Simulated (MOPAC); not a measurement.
**C5H14N2 (bis(dimethylamino)methane): MNDOD**

Aim: a structure relaxation of C5H14N2 (bis(dimethylamino)methane). 

The results are computed with MOPAC 23.2.5.

13 further runs of the same task are left out: 1 that didn't finish, 12 set aside as unsound or not needed.

**Measured values to compare with.**

From CRC Handbook of Chemistry and Physics, for the gas at 298.15 K: heat of formation -4.3 kcal/mol.

The runs below are set against these values where they give the same quantity.

**1. The system as given**

C5H14N2 has 21 atoms, charge 0, and is taken as a singlet. SMILES: `CN(C)CN(C)C`. All atoms were displaced at random from a relaxed shape. The run starts from this shape.

Some bond lengths: C1–N2 1.451 Å, N2–C3 1.447 Å, N2–C4 1.448 Å, C4–N5 1.431 Å, N5–C6 1.464 Å, N5–C7 1.440 Å, C1–H8 1.073 Å, C1–H9 1.062 Å, C1–H10 1.088 Å, C3–H11 1.120 Å, C3–H12 1.081 Å, C3–H13 1.093 Å, C4–H14 1.110 Å, C4–H15 1.107 Å, C6–H16 1.112 Å, C6–H17 1.045 Å. Some angles: C1–N2–C3 112.4°, C1–N2–C4 111.3°, C3–N2–C4 111.8°, N2–C4–N5 111.1°, C4–N5–C6 112.2°, C4–N5–C7 112.9°, C6–N5–C7 111.8°, N2–C1–H8 107.3°, N2–C1–H9 109.4°, N2–C1–H10 111.3°.

**2. A geometry optimisation at MNDOD**

mol.mop

```
MNDOD CYCLES=300 PRECISE MULLIK EF DISP GNORM=0.01 THREADS=1 AUX(PRECISION=6)
bis(dimethylamino)methane, MNDOD
CN(C)CN(C)C
C      1.224572    -1.601825    -0.241753
N     -0.004864    -0.981434    -0.699891
C     -0.978807    -1.953773    -1.145920
C     -0.551977    -0.094008     0.305160
N      0.316340     1.019216     0.535693
C      0.462888     1.860715    -0.653199
C     -0.054620     1.790114     1.693575
H      1.872755    -0.815253     0.094914
H      1.691987    -2.100844    -1.054747
H      1.038445    -2.289281     0.580417
H     -1.303430    -2.634880    -0.318642
H     -0.531843    -2.555490    -1.924260
H     -1.858858    -1.449561    -1.552589
H     -0.705551    -0.626463     1.267435
H     -1.548014     0.239975    -0.044064
H     -0.483478     2.404915    -0.866722
H      1.223311     2.561458    -0.499109
H      0.704777     1.218864    -1.492255
H     -1.074156     2.255122     1.589910
H     -0.077981     1.164974     2.554185
H      0.646274     2.581371     1.867950
```

Run with:

```
$ mopac mol.mop
```

mol.out:

```text
MOPAC v23.2.5
MNDOD CALCULATION RESULTS
[...]
 *  GNORM      - EXIT WHEN GRADIENT NORM DROPS BELOW 0.010
[...]
           Empirical Formula: C5 H14 N2  =    21 atoms
      MOLECULAR POINT GROUP   :   C2
[...]
 CYCLE:     1 TIME:   0.000 TIME LEFT:  2.00D  GRAD.:   158.762 HEAT:  29.20178
[...]
 CYCLE:   131 TIME:   0.008 TIME LEFT:  2.00D  GRAD.:     0.009 HEAT:  9.014577
[...]
     SCF FIELD WAS ACHIEVED
[...]
                              SUM =          9.01458 KCAL/MOL = FINAL HEAT OF FORMATION
          TOTAL ENERGY            =      -1252.41459 EV
          ELECTRONIC ENERGY       =      -5906.96010 EV
          CORE-CORE REPULSION     =       4654.54551 EV
          COSMO AREA              =        162.80 SQUARE ANGSTROMS
          COSMO VOLUME            =        161.66 CUBIC ANGSTROMS
          GRADIENT NORM           =          0.00895          =       0.00195 PER ATOM
          IONIZATION POTENTIAL    =          9.326201 EV
          HOMO LUMO ENERGIES (EV) =         -9.326  2.614
          NO. OF FILLED LEVELS    =         22
          MOLECULAR WEIGHT        =        102.1790         POINT GROUP:  C2
[...]
                             CARTESIAN COORDINATES
   1    C        1.200167605    -1.772397834     0.028170095
   2    N        0.016156733    -1.097439404    -0.504223846
   3    C       -0.840879192    -1.899069221    -1.376730563
   4    C       -0.655510746    -0.108121042     0.351806025
   5    N        0.150548835     1.120192880     0.417523567
   6    C        0.172005930     1.989087841    -0.759546827
   7    C        0.212954143     1.794647365     1.713538255
   8    H        1.886288339    -1.055313900     0.529167113
   9    H        1.771701232    -2.252293379    -0.799611514
  10    H        0.947522111    -2.571118659     0.769636841
  11    H       -1.467421094    -2.639017761    -0.819798543
  12    H       -0.226008158    -2.466757449    -2.111629070
  13    H       -1.529569180    -1.245319548    -1.959151936
[...]
              NET ATOMIC CHARGES AND DIPOLE CONTRIBUTIONS
  ATOM NO.   TYPE          CHARGE      No. of ELECS.   s-Pop       p-Pop
    1          C           0.204179        3.7958     1.21621     2.57961
    2          N          -0.458902        5.4589     1.54760     3.91130
    3          C           0.200076        3.7999     1.21653     2.58339
    4          C           0.326259        3.6737     1.20730     2.46644
    5          N          -0.458803        5.4588     1.54772     3.91108
    6          C           0.204121        3.7959     1.21622     2.57966
    7          C           0.200004        3.8000     1.21654     2.58346
    8          H           0.006854        0.9931     0.99315
    9          H          -0.009339        1.0093     1.00934
   10          H          -0.042257        1.0423     1.04226
   11          H          -0.038378        1.0384     1.03838
   12          H          -0.003791        1.0038     1.00379
[...]
 DIPOLE           X         Y         Z       TOTAL
 POINT-CHG.    -0.143    -0.023     0.077     0.164
 HYBRID        -0.727    -0.117     0.388     0.833
 SUM           -0.871    -0.140     0.465     0.997
[...]
 * JOB ENDED NORMALLY *
[...]
```

Run time: 0.36 s. Hardware: 1 thread of Intel Xeon 6975P-C (Granite Rapids), shared host.

Step by step:

| step | energy from the first frame kept (eV) | largest force (eV/Å) |
| --- | --- | --- |
| 0 | 0.0000 | 2.9259 |
| 6 | -0.6955 | 0.9336 |
| 12 | -0.7991 | 0.8404 |
| 18 | -0.8330 | 0.4220 |
| 24 | -0.8423 | 0.0710 |
| 30 | -0.8482 | 0.0614 |
| 36 | -0.8531 | 0.0512 |
| 42 | -0.8593 | 0.0775 |
| 48 | -0.8706 | 0.0585 |
| 54 | -0.8735 | 0.0181 |
| 60 | -0.8739 | 0.0114 |
| 66 | -0.8743 | 0.0271 |
| 72 | -0.8751 | 0.0112 |
| 78 | -0.8753 | 0.0047 |
| 84 | -0.8753 | 0.0020 |
| 90 | -0.8750 | 0.0398 |
| 96 | -0.8754 | 0.0028 |
| 102 | -0.8754 | 0.0013 |
| 108 | -0.8754 | 0.0019 |
| 114 | -0.8754 | 0.0023 |
| 120 | -0.8754 | 0.0023 |
| 126 | -0.8754 | 0.0013 |
| 130 | -0.8754 | 0.0002 |

After the run. Some bond lengths: C1–N2 1.463 Å, N2–C3 1.462 Å, N2–C4 1.471 Å, C4–N5 1.471 Å, N5–C6 1.463 Å, N5–C7 1.462 Å, C1–H8 1.112 Å, C1–H9 1.115 Å, C1–H10 1.119 Å, C3–H11 1.118 Å, C3–H12 1.114 Å, C3–H13 1.114 Å, C4–H14 1.125 Å, C4–H15 1.125 Å, C6–H16 1.119 Å, C6–H17 1.115 Å. Some angles: C1–N2–C3 116.0°, C1–N2–C4 117.9°, C3–N2–C4 116.6°, N2–C4–N5 109.7°, C4–N5–C6 117.9°, C4–N5–C7 116.6°, C6–N5–C7 116.0°, N2–C1–H8 111.5°, N2–C1–H9 110.1°, N2–C1–H10 112.8°.

**3. Summary of results**

Level: MNDOD.

```
               quantity         value
total energy at the end  -46.02539 Eh
          dipole moment        1.00 D
            HOMO energy      -9.33 eV
            LUMO energy       2.61 eV
          HOMO–LUMO gap      11.94 eV
      heat of formation  9.0 kcal/mol
```

At the final geometry: Some bond lengths: C1–N2 1.463 Å, N2–C3 1.462 Å, N2–C4 1.471 Å, C4–N5 1.471 Å, N5–C6 1.463 Å, N5–C7 1.462 Å, C1–H8 1.112 Å, C1–H9 1.115 Å, C1–H10 1.119 Å, C3–H11 1.118 Å, C3–H12 1.114 Å, C3–H13 1.114 Å, C4–H14 1.125 Å, C4–H15 1.125 Å, C6–H16 1.119 Å, C6–H17 1.115 Å. Some angles: C1–N2–C3 116.0°, C1–N2–C4 117.9°, C3–N2–C4 116.6°, N2–C4–N5 109.7°, C4–N5–C6 117.9°, C4–N5–C7 116.6°, C6–N5–C7 116.0°, N2–C1–H8 111.5°, N2–C1–H9 110.1°, N2–C1–H10 112.8°. The optimisation took 130 steps and changed the energy by -0.875 eV. The measured heat of formation at 298 K is -4.3 kcal/mol (CRC Handbook of Chemistry and Physics); the method is off by +13.4 kcal/mol.
